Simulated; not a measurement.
# C₉H₁₄: a spread of methods and bases

How do the results and run time of C₉H₁₄ respond when the settings are drawn wide?

Program: an electronic-structure code, Gaussian basis. Level of theory: the settings change from run to run. These are calculated values, not measurements.

## (1) The geometry

An earlier PBE0-D4 in a triple-zeta def2 set relaxation fixed the geometry.

SMILES `CC(C)(C)C1C=CC=C1`, 23 atoms, charge 0, spin multiplicity 1.

Atoms are counted from 1 here; the program's logs count them from 0.

Bond lengths: C1–C2 1.526 Å, C1–H10 1.092 Å, C1–H11 1.094 Å, C1–H12 1.093 Å, C2–C3 1.526 Å, C2–C4 1.526 Å, C2–C5 1.549 Å, C3–H13 1.092 Å, C3–H14 1.093 Å, C3–H15 1.092 Å, C4–H16 1.093 Å, C4–H17 1.092 Å, C4–H18 1.094 Å, C5–C6 1.499 Å, C5–C9 1.499 Å, C5–H19 1.104 Å, C6–C7 1.341 Å, C6–H20 1.081 Å and more. Angles: C2–C1–H10 111.7°, C2–C1–H11 111.3°, C2–C1–H12 110.2°, H10–C1–H11 108.1°, H10–C1–H12 107.5°, H11–C1–H12 107.8°, C1–C2–C3 109.6°, C1–C2–C4 108.6°, C1–C2–C5 109.3°, C3–C2–C4 109.5°, C3–C2–C5 110.4°, C4–C2–C5 109.3°, C2–C3–H13 111.2°, C2–C3–H14 110.3°, C2–C3–H15 111.2°, H13–C3–H14 108.1°, H13–C3–H15 107.9°, H14–C3–H15 108.1° and more.

## (2) BHLYP/pcseg-2

Set apart from the defaults: charge +1, multiplicity 2, atoms shaken by 0.15 Å.

in.yaml

```yaml
crystal:
  periodic: [false, false, false]
  atoms:
    - {symbol: C, position_ang: [-0.233565, -0.913652, -1.922777]}
    - {symbol: C, position_ang: [-0.189513, -0.659357, -0.653769]}
    - {symbol: C, position_ang: [0.863817, -1.320417, 0.018985]}
    - {symbol: C, position_ang: [-1.291110, -1.486114, 0.293809]}
    - {symbol: C, position_ang: [-0.441132, 0.734244, -0.001288]}
    - {symbol: C, position_ang: [0.552420, 1.805711, -0.315870]}
    - {symbol: C, position_ang: [1.062290, 2.357925, 0.817225]}
    - {symbol: C, position_ang: [0.623271, 1.852000, 1.940511]}
    - {symbol: C, position_ang: [-0.355981, 0.947410, 1.788654]}
    - {symbol: H, position_ang: [0.576367, -0.407718, -1.950001]}
    - {symbol: H, position_ang: [-1.180597, -0.570479, -2.547265]}
    - {symbol: H, position_ang: [-0.151612, -1.875776, -2.088278]}
    - {symbol: H, position_ang: [1.869099, -0.691611, -0.139584]}
    - {symbol: H, position_ang: [1.311144, -2.364083, -0.020150]}
    - {symbol: H, position_ang: [1.372177, -1.149088, 1.079737]}
    - {symbol: H, position_ang: [-1.485114, -2.642013, -0.161546]}
    - {symbol: H, position_ang: [-1.348512, -1.785119, 1.221880]}
    - {symbol: H, position_ang: [-2.310116, -1.188868, -0.317006]}
    - {symbol: H, position_ang: [-1.360489, 0.883193, -0.661739]}
    - {symbol: H, position_ang: [0.881431, 1.780078, -1.366867]}
    - {symbol: H, position_ang: [2.140889, 3.228708, 0.489989]}
    - {symbol: H, position_ang: [0.649773, 2.294510, 2.801001]}
    - {symbol: H, position_ang: [-1.253654, 0.510007, 2.163872]}
basis:
  gaussian: {orbitals: pcseg-2}
total_charge: 1
magnetization: {spin_polarized: true, initial_magnetization: 1}
hamiltonian: {xc: {name: BHLYP}}
```

Command:

```
> dft run in.yaml --threads 4 --pin off --events-out ev --progress --plain --max-ram 66560MiB --backend cuda --devices 0, --max-vram 37GiB
```

Output:

```text
Functional definition: BHLYP
  name "BHLYP"
  cite "Becke, J. Chem. Phys. 98, 1372 (1993) doi:10.1063/1.464304"
  cite "Becke, Phys. Rev. A 38, 3098 (1988) doi:10.1103/PhysRevA.38.3098"
  cite "Lee, Yang & Parr, Phys. Rev. B 37, 785 (1988) doi:10.1103/PhysRevB.37.785"
  parameter a = 0.5
  exchange = (1 - a)*b88_x + a*exact_x
  correlation = lyp_c
2402 factors; their error is unknown
mean field evaluation 1: about -9516.0359 eV, gradient 6.8e1 eV
mean field evaluation 2: about -9499.9045 eV, gradient 8.6e1 eV
mean field evaluation 4: about -9538.3028 eV, gradient 5.1e0 eV
mean field evaluation 8: about -9538.4864 eV, gradient 4.5e-1 eV
mean field evaluation 16: about -9538.5425 eV, gradient 9.4e-3 eV
mean field evaluation 32: about -9538.2658 eV, gradient 1.5e0 eV
mean field -9538.54253633 eV, -350.5349727539 hartree, gradient 6.1e-5 eV, S^2 0.781007; 2 other end points of the search recorded, 0 dependent functions left out
reference -9538.54278457 eV, -350.5349818766 hartree; 34, 33 occupied and 432, 433 virtual orbitals, 2402 factors
Total energy: -9538.54278457 eV, -350.5349818766 hartree
```

Run time: 21 s. Hardware: 1 × H100 (card shared with other runs) with 4 threads of AMD EPYC 7R13, shared host.

⟨S²⟩ 0.781.

## (3) CAM-B3LYP/cc-pVTZ

This run has multiplicity 3, finite nuclei, D4 dispersion, relativity set to scalar.

in.yaml

```yaml
crystal:
  periodic: [false, false, false]
  atoms:
    - {symbol: C, position_ang: [-0.261561, -0.835999, -1.911026]}
    - {symbol: C, position_ang: [-0.245565, -0.738691, -0.388039]}
    - {symbol: C, position_ang: [1.061807, -1.315000, 0.146613]}
    - {symbol: C, position_ang: [-1.420805, -1.540358, 0.164546]}
    - {symbol: C, position_ang: [-0.393570, 0.744970, 0.032785]}
    - {symbol: C, position_ang: [0.676100, 1.678222, -0.448040]}
    - {symbol: C, position_ang: [1.161928, 2.380447, 0.585652]}
    - {symbol: C, position_ang: [0.478943, 1.965934, 1.807043]}
    - {symbol: C, position_ang: [-0.417035, 1.014720, 1.506909]}
    - {symbol: H, position_ang: [0.593455, -0.324737, -2.358002]}
    - {symbol: H, position_ang: [-1.174399, -0.399610, -2.326946]}
    - {symbol: H, position_ang: [-0.219751, -1.882917, -2.223553]}
    - {symbol: H, position_ang: [1.922722, -0.766217, -0.241289]}
    - {symbol: H, position_ang: [1.164878, -2.362230, -0.150676]}
    - {symbol: H, position_ang: [1.097273, -1.267154, 1.237148]}
    - {symbol: H, position_ang: [-1.364216, -2.577865, -0.175801]}
    - {symbol: H, position_ang: [-1.424788, -1.551933, 1.256369]}
    - {symbol: H, position_ang: [-2.376080, -1.129292, -0.174826]}
    - {symbol: H, position_ang: [-1.353348, 1.093664, -0.385522]}
    - {symbol: H, position_ang: [0.977950, 1.772345, -1.481761]}
    - {symbol: H, position_ang: [1.929384, 3.142347, 0.535908]}
    - {symbol: H, position_ang: [0.668767, 2.377286, 2.790258]}
    - {symbol: H, position_ang: [-1.082089, 0.522036, 2.202261]}
basis:
  gaussian: {orbitals: cc-pVTZ, nuclear_model: gaussian}
magnetization: {spin_polarized: true, initial_magnetization: 2}
hamiltonian: {xc: {name: CAM-B3LYP}, dispersion: d4, pseudopotentials: {relativity: scalar}}
```

Same command.

Output, shortened:

```text
Functional definition: CAM-B3LYP
  name "CAM-B3LYP"
  cite "Yanai, Tew & Handy, Chem. Phys. Lett. 393, 51 (2004) doi:10.1016/j.cplett.2004.06.011"
  cite "Iikura, Tsuneda, Yanai & Hirao, J. Chem. Phys. 115, 3540 (2001) doi:10.1063/1.1383587"
  cite "Becke, Phys. Rev. A 38, 3098 (1988) doi:10.1103/PhysRevA.38.3098"
  cite "Lee, Yang & Parr, Phys. Rev. B 37, 785 (1988) doi:10.1103/PhysRevB.37.785"
  cite "Vosko, Wilk & Nusair, Can. J. Phys. 58, 1200 (1980) doi:10.1139/p80-159"
[...]
  # Exact exchange under (alpha + beta erf(omega r))/r, Becke's under what is left of 1/r.
[...]
2316 factors; their error is unknown
637 factors; integrals over basis functions are off by at most 1.0e-5 eV
[...]
mean field -9558.63103033 eV, -351.2732112917 hartree, gradient 1.7e-5 eV, S^2 2.007550; 2 other end points of the search recorded, 0 dependent functions left out
reference -9558.63119947 eV, -351.2732175075 hartree; 35, 33 occupied and 431, 433 virtual orbitals, 2316 factors
Total energy: -9559.19334178 eV, -351.2938758565 hartree
Relativity: scalar
```

Wall time 25 s (1 × H100 (card shared with other runs) with 4 threads of AMD EPYC 7R13, shared host).

⟨S²⟩ 2.008.

## (4) B2GP-PLYP/def2-SVPD

Set apart from the defaults: high accuracy.

Changes to in.yaml since step 3:

```diff
@@ -27,4 +27,5 @@
 basis:
-  gaussian: {orbitals: cc-pVTZ, nuclear_model: gaussian}
-magnetization: {spin_polarized: true, initial_magnetization: 2}
-hamiltonian: {xc: {name: CAM-B3LYP}, dispersion: d4, pseudopotentials: {relativity: scalar}}
+  gaussian: {orbitals: def2-SVPD}
+hamiltonian: {xc: {name: B2GP-PLYP}}
+accuracy: high
+output: {forces: true}
```

The command is unchanged.

Output, shortened:

```text
Functional definition: B2GP-PLYP
  name "B2GP-PLYP"
  cite "Karton, Tarnopolsky, Lamère, Schatz & Martin, J. Phys. Chem. A 112, 12868 (2008) doi:10.1021/jp801805p"
  cite "Becke, Phys. Rev. A 38, 3098 (1988) doi:10.1103/PhysRevA.38.3098"
  cite "Lee, Yang & Parr, Phys. Rev. B 37, 785 (1988) doi:10.1103/PhysRevB.37.785"
[...]
5911 factors; integrals over basis functions are off by at most 5.2e-9 eV
[...]
mean field -9526.44217411 eV, -350.0902926441 hartree, gradient 6.1e-8 eV, S^2 0.000000; 0 other end points of the search recorded, 0 dependent functions left out
9 core orbitals not correlated: weight in the atoms' cores, before any rotation towards them, 1.000 or more for the frozen orbitals, at most 0.000 for the correlated occupied ones
reference -9526.44220207 eV, -350.0902936718 hartree; 25, 25 occupied and 258, 258 virtual orbitals, 5911 factors
[...]
Atom 13 at     1.164878    -2.362230    -0.150676 Å, force     0.021885    -0.135369    -0.033658 eV/Å
Atom 14 at     1.097273    -1.267154     1.237148 Å, force     0.013746     0.001447     0.141472 eV/Å
Atom 15 at    -1.364216    -2.577865    -0.175801 Å, force     0.002639    -0.129274    -0.037282 eV/Å
Atom 16 at    -1.424788    -1.551933     1.256369 Å, force    -0.010227    -0.009389     0.137792 eV/Å
Atom 17 at    -2.376080    -1.129292    -0.174826 Å, force    -0.120422     0.049652    -0.042226 eV/Å
Atom 18 at    -1.353348     1.093664    -0.385522 Å, force    -0.109584     0.038525    -0.048148 eV/Å
Atom 19 at     0.977950     1.772345    -1.481761 Å, force     0.060815     0.030369    -0.178701 eV/Å
Atom 20 at     1.929384     3.142347     0.535908 Å, force     0.135703     0.128977    -0.021261 eV/Å
Atom 21 at     0.668767     2.377286     2.790258 Å, force     0.025325     0.061981     0.176122 eV/Å
Atom 22 at    -1.082089     0.522036     2.202261 Å, force    -0.113863    -0.075586     0.133716 eV/Å
Dipole moment:    -0.041316    -0.059161    -0.043182 e Å
```

Run time: 42 s. Hardware: 1 × H100 (card shared with other runs) with 4 threads of AMD EPYC 7R13, shared host; peak host memory 3.8 GiB.

Largest force 0.568 eV/Å, dipole 0.40 D.

## (5) B97/x2c-TZVPPall

Options: charge -1, multiplicity 2, restricted open-shell orbitals, atoms shaken by 0.08 Å, relativity set to none.

in.yaml

```yaml
crystal:
  periodic: [false, false, false]
  atoms:
    - {symbol: C, position_ang: [-0.230164, -0.826921, -1.810078]}
    - {symbol: C, position_ang: [-0.418055, -0.656017, -0.408923]}
    - {symbol: C, position_ang: [1.034036, -1.425713, 0.076098]}
    - {symbol: C, position_ang: [-1.423821, -1.482582, 0.099025]}
    - {symbol: C, position_ang: [-0.456544, 0.678438, 0.031074]}
    - {symbol: C, position_ang: [0.828294, 1.673734, -0.410354]}
    - {symbol: C, position_ang: [1.232096, 2.374118, 0.557562]}
    - {symbol: C, position_ang: [0.602076, 1.959355, 1.946864]}
    - {symbol: C, position_ang: [-0.442029, 1.137490, 1.526629]}
    - {symbol: H, position_ang: [0.531077, -0.259322, -2.434631]}
    - {symbol: H, position_ang: [-1.141135, -0.490733, -2.315125]}
    - {symbol: H, position_ang: [-0.124993, -1.867658, -2.259902]}
    - {symbol: H, position_ang: [2.122973, -0.781894, -0.349657]}
    - {symbol: H, position_ang: [0.961499, -2.343794, -0.168824]}
    - {symbol: H, position_ang: [1.150775, -1.353952, 1.247757]}
    - {symbol: H, position_ang: [-1.427409, -2.691550, -0.185554]}
    - {symbol: H, position_ang: [-1.407486, -1.548250, 1.285795]}
    - {symbol: H, position_ang: [-2.451079, -1.077769, -0.343387]}
    - {symbol: H, position_ang: [-1.386127, 1.027759, -0.386911]}
    - {symbol: H, position_ang: [1.064418, 1.677651, -1.528667]}
    - {symbol: H, position_ang: [1.759638, 3.144189, 0.513192]}
    - {symbol: H, position_ang: [0.594887, 2.410621, 2.777265]}
    - {symbol: H, position_ang: [-1.085001, 0.480965, 2.087846]}
basis:
  gaussian: {orbitals: x2c-TZVPPall}
total_charge: -1
magnetization: {spin_polarized: false, initial_magnetization: 1}
hamiltonian: {xc: {name: B97}, pseudopotentials: {relativity: none}}
output: {forces: true}
```

Same command.

Output, shortened:

```text
Functional definition: B97
  name "B97"
  cite "Becke, J. Chem. Phys. 107, 8554 (1997) doi:10.1063/1.475007"
[...]
      + integral(e_c_pw_opposite_spin*poly(b97_u_opposite, cos0, cos1, cos2))
2446 factors; their error is unknown
[...]
mean field -9554.09442102 eV, -351.1064939747 hartree, gradient 6.4e-5 eV, S^2 0.750000; 5 other end points of the search recorded, 0 dependent functions left out
[...]
reference -9554.09445818 eV, -351.1064953403 hartree; 35, 34 occupied and 440, 441 virtual orbitals, 2446 factors
WARN: the results are in doubt because the basis set is contracted for relativity, which is off
Total energy: -9554.09445818 eV, -351.1064953403 hartree
Atom 0 at    -0.230164    -0.826921    -1.810078 Å, force    -0.419941    -0.295738    -6.449654 eV/Å
Atom 1 at    -0.418055    -0.656017    -0.408923 Å, force     7.663902    -3.803262     1.099836 eV/Å
[...]
Atom 14 at     1.150775    -1.353952     1.247757 Å, force    -0.337706    -0.059925    -2.066094 eV/Å
Atom 15 at    -1.427409    -2.691550    -0.185554 Å, force     0.322646     2.989281     0.229391 eV/Å
Atom 16 at    -1.407486    -1.548250     1.285795 Å, force    -0.375426     0.545386    -2.196354 eV/Å
Atom 17 at    -2.451079    -1.077769    -0.343387 Å, force     1.378556    -0.812086     1.243618 eV/Å
Atom 18 at    -1.386127     1.027759    -0.386911 Å, force    -1.022270     0.947520    -0.744290 eV/Å
Atom 19 at     1.064418     1.677651    -1.528667 Å, force    -0.022539     0.467095     1.717777 eV/Å
Atom 20 at     1.759638     3.144189     0.513192 Å, force     5.049452     6.471691    -0.429629 eV/Å
Atom 21 at     0.594887     2.410621     2.777265 Å, force     0.426186     3.732394     6.238394 eV/Å
Atom 22 at    -1.085001     0.480965     2.087846 Å, force    -0.265107     0.182100     1.090925 eV/Å
Dipole moment:    -0.174742    -0.638091    -0.536506 e Å
In doubt: the basis set is contracted for relativity, which is off
```

It took 27 s on 1 × H100 (card shared with other runs) with 4 threads of AMD EPYC 7R13, shared host; peak host memory 1.4 GiB.

Largest force 10.315 eV/Å. The log holds a warning on this run.

## (6) B3LYP/pcseg-2

Set apart from the defaults: atoms shaken by 0.08 Å, high accuracy.

in.yaml

```yaml
crystal:
  periodic: [false, false, false]
  atoms:
    - {symbol: C, position_ang: [-0.278199, -0.742325, -2.008170]}
    - {symbol: C, position_ang: [-0.254233, -0.765540, -0.306980]}
    - {symbol: C, position_ang: [0.862235, -1.381379, 0.131967]}
    - {symbol: C, position_ang: [-1.437164, -1.468815, 0.127527]}
    - {symbol: C, position_ang: [-0.281058, 0.755600, -0.074218]}
    - {symbol: C, position_ang: [0.564348, 1.692603, -0.615180]}
    - {symbol: C, position_ang: [1.165788, 2.332529, 0.656965]}
    - {symbol: C, position_ang: [0.400405, 2.097729, 1.817746]}
    - {symbol: C, position_ang: [-0.394788, 0.922539, 1.582764]}
    - {symbol: H, position_ang: [0.749776, -0.317097, -2.364442]}
    - {symbol: H, position_ang: [-1.237754, -0.320020, -2.413466]}
    - {symbol: H, position_ang: [-0.394660, -1.905166, -2.272473]}
    - {symbol: H, position_ang: [2.186462, -0.735451, -0.272594]}
    - {symbol: H, position_ang: [1.103955, -2.375184, -0.011791]}
    - {symbol: H, position_ang: [1.096007, -1.121723, 1.182871]}
    - {symbol: H, position_ang: [-1.397025, -2.770161, -0.166677]}
    - {symbol: H, position_ang: [-1.525095, -1.687002, 1.096796]}
    - {symbol: H, position_ang: [-2.274106, -1.236266, -0.138572]}
    - {symbol: H, position_ang: [-1.333649, 1.235340, -0.416736]}
    - {symbol: H, position_ang: [0.954226, 1.891870, -1.575107]}
    - {symbol: H, position_ang: [2.036206, 3.221999, 0.694153]}
    - {symbol: H, position_ang: [0.741440, 2.598039, 2.742860]}
    - {symbol: H, position_ang: [-1.006821, 0.615355, 2.169221]}
basis:
  gaussian: {orbitals: pcseg-2}
hamiltonian: {xc: {name: B3LYP}}
accuracy: high
output: {forces: true}
```

The command is unchanged.

Output, shortened:

```text
Functional definition: B3LYP
  name "B3LYP"
  cite "Stephens, Devlin, Chabalowski & Frisch, J. Phys. Chem. 98, 11623 (1994) doi:10.1021/j100096a001"
  cite "Becke, Phys. Rev. A 38, 3098 (1988) doi:10.1103/PhysRevA.38.3098"
  cite "Lee, Yang & Parr, Phys. Rev. B 37, 785 (1988) doi:10.1103/PhysRevB.37.785"
  cite "Vosko, Wilk & Nusair, Can. J. Phys. 58, 1200 (1980) doi:10.1139/p80-159"
[...]
8858 factors; integrals over basis functions are off by at most 3.0e-8 eV
[...]
mean field -9556.24342301 eV, -351.1854683413 hartree, gradient 3.1e-8 eV, S^2 0.000000; 0 other end points of the search recorded, 0 dependent functions left out
[...]
reference -9556.24348328 eV, -351.1854705559 hartree; 34, 34 occupied and 432, 432 virtual orbitals, 8858 factors
Total energy: -9556.24348328 eV, -351.1854705559 hartree
[...]
Atom 13 at     1.103955    -2.375184    -0.011791 Å, force    -0.121464    -1.988124    -0.683774 eV/Å
Atom 14 at     1.096007    -1.121723     1.182871 Å, force    -0.458930    -0.539826    -0.174492 eV/Å
Atom 15 at    -1.397025    -2.770161    -0.166677 Å, force     0.144520     3.595303     0.103328 eV/Å
Atom 16 at    -1.525095    -1.687002     1.096796 Å, force     0.171610    -0.019531     4.325009 eV/Å
Atom 17 at    -2.274106    -1.236266    -0.138572 Å, force    -9.174839     3.254942    -3.665247 eV/Å
Atom 18 at    -1.333649     1.235340    -0.416736 Å, force     1.313385    -1.456176     0.841216 eV/Å
Atom 19 at     0.954226     1.891870    -1.575107 Å, force     0.098512    -0.227728    -0.760559 eV/Å
Atom 20 at     2.036206     3.221999     0.694153 Å, force    -2.472340    -2.451455    -0.499844 eV/Å
Atom 21 at     0.741440     2.598039     2.742860 Å, force    -0.857312    -0.501476    -0.353869 eV/Å
Atom 22 at    -1.006821     0.615355     2.169221 Å, force    -7.411329    -4.380045     6.612361 eV/Å
Dipole moment:    -0.187501    -0.066331     0.053095 e Å
```

Wall time 32 s (1 × H100 (card shared with other runs) with 4 threads of AMD EPYC 7R13, shared host); peak host memory 2.2 GiB.

Largest force 15.058 eV/Å, dipole 0.99 D.

## (7) wB97X-V/def2-TZVPD

in.yaml

```yaml
crystal:
  periodic: [false, false, false]
  atoms:
    - {symbol: C, position_ang: [-0.261561, -0.835999, -1.911026]}
    - {symbol: C, position_ang: [-0.245565, -0.738691, -0.388039]}
    - {symbol: C, position_ang: [1.061807, -1.315000, 0.146613]}
    - {symbol: C, position_ang: [-1.420805, -1.540358, 0.164546]}
    - {symbol: C, position_ang: [-0.393570, 0.744970, 0.032785]}
    - {symbol: C, position_ang: [0.676100, 1.678222, -0.448040]}
    - {symbol: C, position_ang: [1.161928, 2.380447, 0.585652]}
    - {symbol: C, position_ang: [0.478943, 1.965934, 1.807043]}
    - {symbol: C, position_ang: [-0.417035, 1.014720, 1.506909]}
    - {symbol: H, position_ang: [0.593455, -0.324737, -2.358002]}
    - {symbol: H, position_ang: [-1.174399, -0.399610, -2.326946]}
    - {symbol: H, position_ang: [-0.219751, -1.882917, -2.223553]}
    - {symbol: H, position_ang: [1.922722, -0.766217, -0.241289]}
    - {symbol: H, position_ang: [1.164878, -2.362230, -0.150676]}
    - {symbol: H, position_ang: [1.097273, -1.267154, 1.237148]}
    - {symbol: H, position_ang: [-1.364216, -2.577865, -0.175801]}
    - {symbol: H, position_ang: [-1.424788, -1.551933, 1.256369]}
    - {symbol: H, position_ang: [-2.376080, -1.129292, -0.174826]}
    - {symbol: H, position_ang: [-1.353348, 1.093664, -0.385522]}
    - {symbol: H, position_ang: [0.977950, 1.772345, -1.481761]}
    - {symbol: H, position_ang: [1.929384, 3.142347, 0.535908]}
    - {symbol: H, position_ang: [0.668767, 2.377286, 2.790258]}
    - {symbol: H, position_ang: [-1.082089, 0.522036, 2.202261]}
basis:
  gaussian: {orbitals: def2-TZVPD}
hamiltonian: {xc: {name: wB97X-V}}
```

Same command.

Output, shortened:

```text
Functional definition: wB97X-V
  name "wB97X-V"
  cite "Mardirossian & Head-Gordon, Phys. Chem. Chem. Phys. 16, 9904 (2014) doi:10.1039/C3CP54374A"
  cite "Becke, J. Chem. Phys. 107, 8554 (1997) doi:10.1063/1.475007"
  cite "Vydrov & Van Voorhis, J. Chem. Phys. 133, 244103 (2010) doi:10.1063/1.3521275"
[...]
      + integral(e_c_pw_opposite_spin*poly(b97_u_opposite, cos0, cos1)) + vv10(b, c)
2280 factors; their error is unknown
875 factors; integrals over basis functions are off by at most 3.1e-6 eV
[...]
mean field -9561.74158394 eV, -351.3875220284 hartree, gradient 1.6e-5 eV, S^2 0.000000; 0 other end points of the search recorded, 0 dependent functions left out
reference -9561.74158086 eV, -351.3875219152 hartree; 34, 34 occupied and 425, 425 virtual orbitals, 2280 factors
Total energy: -9561.74158086 eV, -351.3875219152 hartree
```

It took 18 s on 1 × H100 (card shared with other runs) with 4 threads of AMD EPYC 7R13, shared host.

## (8) r2SCAN/aug-cc-pVTZ

Changes to in.yaml since step 7:

```diff
@@ -27,3 +27,4 @@
 basis:
-  gaussian: {orbitals: def2-TZVPD}
-hamiltonian: {xc: {name: wB97X-V}}
+  gaussian: {orbitals: aug-cc-pVTZ}
+hamiltonian: {xc: {name: r2SCAN}}
+output: {forces: true}
```

Same command.

Output, shortened:

```text
Functional definition: r2SCAN
  name "r2SCAN"
  cite "Furness, Kaplan, Ning, Perdew & Sun, J. Phys. Chem. Lett. 11, 8208 (2020) doi:10.1021/acs.jpclett.0c02405"
  cite "Furness, Kaplan, Ning, Perdew & Sun, J. Phys. Chem. Lett. 11, 9248 (2020) doi:10.1021/acs.jpclett.0c03077"
  parent r2scan
[...]
2669 factors; their error is unknown
[...]
mean field -9558.28592792 eV, -351.2605290120 hartree, gradient 7.0e-5 eV, S^2 0.000000; 0 other end points of the search recorded, 0 dependent functions left out
[...]
reference -9558.28595948 eV, -351.2605301721 hartree; 34, 34 occupied and 702, 702 virtual orbitals, 2669 factors
Total energy: -9558.28595948 eV, -351.2605301721 hartree
Atom 0 at    -0.261561    -0.835999    -1.911026 Å, force     0.006372    -0.007546    -0.175540 eV/Å
Atom 1 at    -0.245565    -0.738691    -0.388039 Å, force    -0.013947    -0.066175    -0.030157 eV/Å
[...]
Atom 13 at     1.164878    -2.362230    -0.150676 Å, force    -0.005709     0.015567     0.002086 eV/Å
Atom 14 at     1.097273    -1.267154     1.237148 Å, force    -0.003110    -0.004549    -0.013262 eV/Å
Atom 15 at    -1.364216    -2.577865    -0.175801 Å, force     0.002674     0.015315     0.001273 eV/Å
Atom 16 at    -1.424788    -1.551933     1.256369 Å, force     0.001192    -0.004496    -0.021854 eV/Å
Atom 17 at    -2.376080    -1.129292    -0.174826 Å, force     0.010508    -0.004197     0.003159 eV/Å
Atom 18 at    -1.353348     1.093664    -0.385522 Å, force    -0.014077    -0.011766    -0.011816 eV/Å
Atom 19 at     0.977950     1.772345    -1.481761 Å, force    -0.006073    -0.000757     0.010494 eV/Å
Atom 20 at     1.929384     3.142347     0.535908 Å, force    -0.003498    -0.005761     0.006594 eV/Å
Atom 21 at     0.668767     2.377286     2.790258 Å, force     0.004729    -0.000775    -0.008119 eV/Å
Atom 22 at    -1.082089     0.522036     2.202261 Å, force     0.005020     0.006016    -0.009301 eV/Å
Dipole moment:    -0.049065    -0.078137    -0.053959 e Å
```

Run time: 23 s. Hardware: 1 × H100 (card shared with other runs) with 4 threads of AMD EPYC 7R13, shared host; peak host memory 1.3 GiB.

Largest force 0.297 eV/Å, dipole 0.51 D.

[end of part 1 of 2]
